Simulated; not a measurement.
# CH7AlBFSi: trial inputs and their diagnosis

3 inputs were typed for CH7AlBFSi. Each is run as it stands; the log then has to tell whether the result can be used.

Program: an electronic-structure code, Gaussian basis. Level of theory: the settings change from run to run. These are calculated values, not measurements.

**1. The molecule**

An earlier PBE0-D4 in a triple-zeta def2 set relaxation fixed the geometry.

12 atoms, charge 0, spin multiplicity 1.

Atoms are counted from 1 here; the program's logs count them from 0.

Bond lengths: B1–Al2 2.113 Å, B1–H6 1.200 Å, B1–H7 1.200 Å, Al2–C3 1.962 Å, Al2–Si4 2.481 Å, C3–H8 1.095 Å, C3–H9 1.095 Å, C3–H10 1.092 Å, Si4–F5 1.617 Å, Si4–H11 1.494 Å, Si4–H12 1.494 Å. Angles: Al2–B1–H6 122.8°, Al2–B1–H7 122.7°, H6–B1–H7 114.4°, B1–Al2–C3 125.8°, B1–Al2–Si4 117.5°, C3–Al2–Si4 116.6°, Al2–C3–H8 110.2°, Al2–C3–H9 110.6°, Al2–C3–H10 113.5°, H8–C3–H9 106.4°, H8–C3–H10 107.9°, H9–C3–H10 108.0°, Al2–Si4–F5 110.9°, Al2–Si4–H11 113.2°, Al2–Si4–H12 113.2°, F5–Si4–H11 106.5°, F5–Si4–H12 106.5°, H11–Si4–H12 106.0°.

**2. Attempt 1**

Contents of in.yaml:

```yaml
crystal:
  periodic: [false, false, false]
  atoms:
    - {symbol: B, position_ang: [0.076420, 2.488775, 0.047754]}
    - {symbol: Al, position_ang: [0.222809, 0.276861, 0.141355]}
    - {symbol: C, position_ang: [1.689075, -0.795168, 1.113644]}
    - {symbol: Si, position_ang: [-1.621033, -1.105274, -1.073980]}
    - {symbol: F, position_ang: [-2.748563, -0.082460, -1.826899]}
    - {symbol: H, position_ang: [0.594774, 3.168145, -0.878769]}
    - {symbol: H, position_ang: [-0.568803, 3.165746, 0.892806]}
    - {symbol: H, position_ang: [1.223527, -1.445634, 1.940173]}
    - {symbol: H, position_ang: [2.210543, -1.517764, 0.387077]}
    - {symbol: H, position_ang: [2.492975, -0.135163, 1.595846]}
    - {symbol: H, position_ang: [-1.052985, -2.043432, -2.196040]}
    - {symbol: H, position_ang: [-2.437890, -2.032697, -0.107266]}
basis:
  gaussian: {orbitals: cc-pVDZ, final_grid: {core_spheres: 1, valence_spheres: 1, degree: 3}}
hamiltonian: {xc: {name: wB97M-V}}
output: {forces: true}
```

Command:

```bash
$ dft run in.yaml --threads 4 --pin off --events-out ev --progress --plain --max-ram 10444MiB
```

Standard output, cut to the lines that bear on the results:

```text
Functional definition: wB97M-V
  name "wB97M-V"
  cite "Mardirossian & Head-Gordon, J. Chem. Phys. 144, 214110 (2016) doi:10.1063/1.4952647"
  cite "Becke, J. Chem. Phys. 107, 8554 (1997) doi:10.1063/1.475007"
  cite "Vydrov & Van Voorhis, J. Chem. Phys. 133, 244103 (2010) doi:10.1063/1.3521275"
  # Of w^i u^j: cxij and so on, Table III.
[...]
  gx(w, u) = 1 - cx + cx01*u + cx10*w
  gss(w, u) = css00 + css04*u^4 + css10*w + css20*w^2 + css43*w^4*u^3
  gos(w, u) = cos00 + cos10*w + (cos20 + cos21*u)*w^2 + (cos60 + cos61*u)*w^6
[...]
      + integral(e_c_pw_mod_opposite_spin*gos(b97_w_opposite, b97_u_opposite)) + vv10(b, c)
1058 factors; integrals over basis functions are off by at most 1.1e-3 eV
376 factors; integrals over basis functions are off by at most 1.3e-5 eV
[...]
mean field -18981.25461468 eV, -697.5482411329 hartree, gradient 5.9e-5 eV, S^2 0.000000; 0 other end points of the search recorded, 0 dependent functions left out
[...]
reference -18981.25484538 eV, -697.5482496109 hartree; 27, 27 occupied and 86, 86 virtual orbitals, 1058 factors
Total energy: -18981.25484538 eV, -697.5482496109 hartree
Atom 0 at     0.076420     2.488775     0.047754 Å, force    -0.678121     1.080639    -0.341473 eV/Å
Atom 1 at     0.222809     0.276861     0.141355 Å, force    -0.239422     1.142799    -0.151129 eV/Å
Atom 2 at     1.689075    -0.795168     1.113644 Å, force     2.296657    -2.525519     1.550368 eV/Å
Atom 3 at    -1.621033    -1.105274    -1.073980 Å, force     0.004851     0.943380    -0.024832 eV/Å
Atom 4 at    -2.748563    -0.082460    -1.826899 Å, force     1.204448    -2.359757     0.829949 eV/Å
Atom 5 at     0.594774     3.168145    -0.878769 Å, force    -0.220123    -1.490810     0.845495 eV/Å
Atom 6 at    -0.568803     3.165746     0.892806 Å, force     0.685700    -1.519774    -0.529780 eV/Å
Atom 7 at     1.223527    -1.445634     1.940173 Å, force     1.148290     3.338806    -2.434372 eV/Å
Atom 8 at     2.210543    -1.517764     0.387077 Å, force    -1.481766     3.078160     1.850055 eV/Å
Atom 9 at     2.492975    -0.135163     1.595846 Å, force    -2.298170    -3.607401    -1.281434 eV/Å
Atom 10 at    -1.052985    -2.043432    -2.196040 Å, force    -0.926896     0.963074     0.908508 eV/Å
Atom 11 at    -2.437890    -2.032697    -0.107266 Å, force     0.504554     0.956404    -1.221355 eV/Å
Dipole moment:     0.398153     0.077911     0.255708 e Å
```

It took 2.6 s on 4 threads of INTEL XEON PLATINUM 8581C at 2.30GHz, shared host; peak memory 0.29 GiB.

Diagnosis: It ended without an error, which proves nothing about the input. The integration grid is far too coarse. Its coordinates are also moved off the relaxed structure (shortest distance 1.15 Å, against 1.09 Å), and have to be restored too. Its energy carries the error of the grid. Cure: drop final_grid and take the default grid.

**3. Attempt 2**

Contents of in.yaml:

```yaml
crystal:
  periodic: [false, false, false]
  atoms:
    - {symbol: B, position_ang: [0.072781, 2.370262, 0.045480]}
    - {symbol: Al, position_ang: [0.212199, 0.263677, 0.134624]}
    - {symbol: C, position_ang: [1.608642, -0.757303, 1.060613]}
    - {symbol: Si, position_ang: [-1.543841, -1.052642, -1.022839]}
    - {symbol: F, position_ang: [-2.617679, -0.078533, -1.739904]}
    - {symbol: H, position_ang: [0.566451, 3.017281, -0.836923]}
    - {symbol: H, position_ang: [-0.541717, 3.014996, 0.850292]}
    - {symbol: H, position_ang: [1.165263, -1.376794, 1.847784]}
    - {symbol: H, position_ang: [2.105279, -1.445489, 0.368645]}
    - {symbol: H, position_ang: [2.374262, -0.128727, 1.519853]}
    - {symbol: H, position_ang: [-1.002843, -1.946126, -2.091467]}
    - {symbol: H, position_ang: [-2.321800, -1.935902, -0.102159]}
basis:
  gaussian: {orbitals: def2-TZVPP, nuclear_model: gaussian}
hamiltonian: {xc: {name: HF}}
correlation: {active_space: {window: {electrons: 3, orbitals: 2}}}
output: {forces: true}
```

Same command.

Standard output:

```text
Functional definition: HF
  name "HF"
  cite "Fock, Z. Phys. 61, 126 (1930) doi:10.1007/BF01340294"
  parent pbe
  exchange = exact_x
  correlation = 0
1608 factors; integrals over basis functions are off by at most 7.6e-4 eV
mean field evaluation 1: about -18962.9207 eV, gradient 3.8e1 eV
mean field evaluation 2: about -18963.0931 eV, gradient 3.9e1 eV
mean field evaluation 4: about -18966.9112 eV, gradient 4.0e0 eV
mean field evaluation 8: about -18966.9910 eV, gradient 2.6e-1 eV
mean field -18966.99175786 eV, -697.0240908127 hartree, gradient 3.1e-6 eV, S^2 0.000000; 0 other end points of the search recorded, 0 dependent functions left out
reference -18966.99175786 eV, -697.0240908127 hartree; 27, 27 occupied and 248, 248 virtual orbitals, 1608 factors
Error: 3 electrons in 2 orbitals form no window around the highest filled level of the reference
```

Wall time 1.9 s (4 threads of INTEL XEON PLATINUM 8581C at 2.30GHz, shared host); peak memory 0.68 GiB.

**Diagnosis.** It ended in an error. The active space doesn't fit the electrons. Fix: choose a window whose electrons and orbitals fit the reference.

**4. Attempt 3**

Contents of in.yaml:

```yaml
crystal:
  periodic: [false, false, false]
  atoms:
    - {symbol: B, position_ang: [0.072781, 2.370262, 0.045480]}
    - {symbol: Al, position_ang: [0.212199, 0.263677, 0.134624]}
    - {symbol: C, position_ang: [1.608642, -0.757303, 1.060613]}
    - {symbol: Si, position_ang: [-1.543841, -1.052642, -1.022839]}
    - {symbol: F, position_ang: [-2.617679, -0.078533, -1.739904]}
    - {symbol: H, position_ang: [0.566451, 3.017281, -0.836923]}
    - {symbol: H, position_ang: [-0.541717, 3.014996, 0.850292]}
    - {symbol: H, position_ang: [1.165263, -1.376794, 1.847784]}
    - {symbol: H, position_ang: [2.105279, -1.445489, 0.368645]}
    - {symbol: H, position_ang: [2.374262, -0.128727, 1.519853]}
    - {symbol: H, position_ang: [-1.002843, -1.946126, -2.091467]}
    - {symbol: H, position_ang: [0.372781, 2.370262, 0.345480]}
basis:
  gaussian: {orbitals: x2c-TZVPPall}
magnetization: {spin_polarized: true, initial_magnetization: 2}
hamiltonian: {xc: {name: PBE0-DH}}
scf: {lower_state_search: light}
```

Launched as before.

Standard output, cut to the lines that bear on the results:

```text
Functional definition: PBE0-DH
  name "PBE0-DH"
  cite "Brémond & Adamo, J. Chem. Phys. 135, 024106 (2011) doi:10.1063/1.3604569"
  cite "Perdew, Burke & Ernzerhof, Phys. Rev. Lett. 77, 3865 (1996) doi:10.1103/PhysRevLett.77.3865"
[...]
1591 factors; integrals over basis functions are off by at most 8.1e-4 eV
[...]
mean field -18994.55429988 eV, -698.0369955494 hartree, gradient 8.5e-6 eV, S^2 2.022972; 2 other end points of the search recorded, 0 dependent functions left out
13 core orbitals not correlated: weight in the atoms' cores, before any rotation towards them, 0.999 or more for the frozen orbitals, at most 0.000 for the correlated occupied ones
reference -18994.55432725 eV, -698.0369965549 hartree; 15, 13 occupied and 247, 249 virtual orbitals, 1591 factors
second order -24.44781462 eV of doubles, -0.00000000 eV of singles
Total energy: -18997.61030407 eV, -698.1493016319 hartree
Relativity: scalar
```

It took 13 s on 4 threads of INTEL XEON PLATINUM 8581C at 2.30GHz, shared host; peak memory 1.2 GiB.

Diagnosis: It ended without an error, which proves nothing about the input. One atom was put on top of another. The shortest distance is 0.42 Å (B1–H12), against 1.09 Å in the relaxed molecule. It also asks for charge 0 and multiplicity 3, another species or state than the molecule above. Its energy is no property of the relaxed molecule. To mend it, restore the atom's position, and set charge and spin to those of the species named.

**5. How the tries ended**

| attempt | level | ended | cause | time |
| --- | --- | --- | --- | --- |
| 1 | wB97M-V/cc-pVDZ | converged | the integration grid is far too coarse | 2.6 s |
| 2 | HF/def2-TZVPP | stopped by an error | the active space doesn't fit the electrons | 1.9 s |
| 3 | PBE0-DH/x2c-TZVPPall | converged | one atom was put on top of another | 13 s |

**Reading.** 2 converged, 1 stopped by an error. The dangerous case is the input that converges on a wrong geometry, charge, spin, basis or grid: often only a look at the input shows it.

Hardware for the timed runs behind this: 4 threads of Intel Xeon Platinum 8581C. The machines were shared, and the program was a development build.
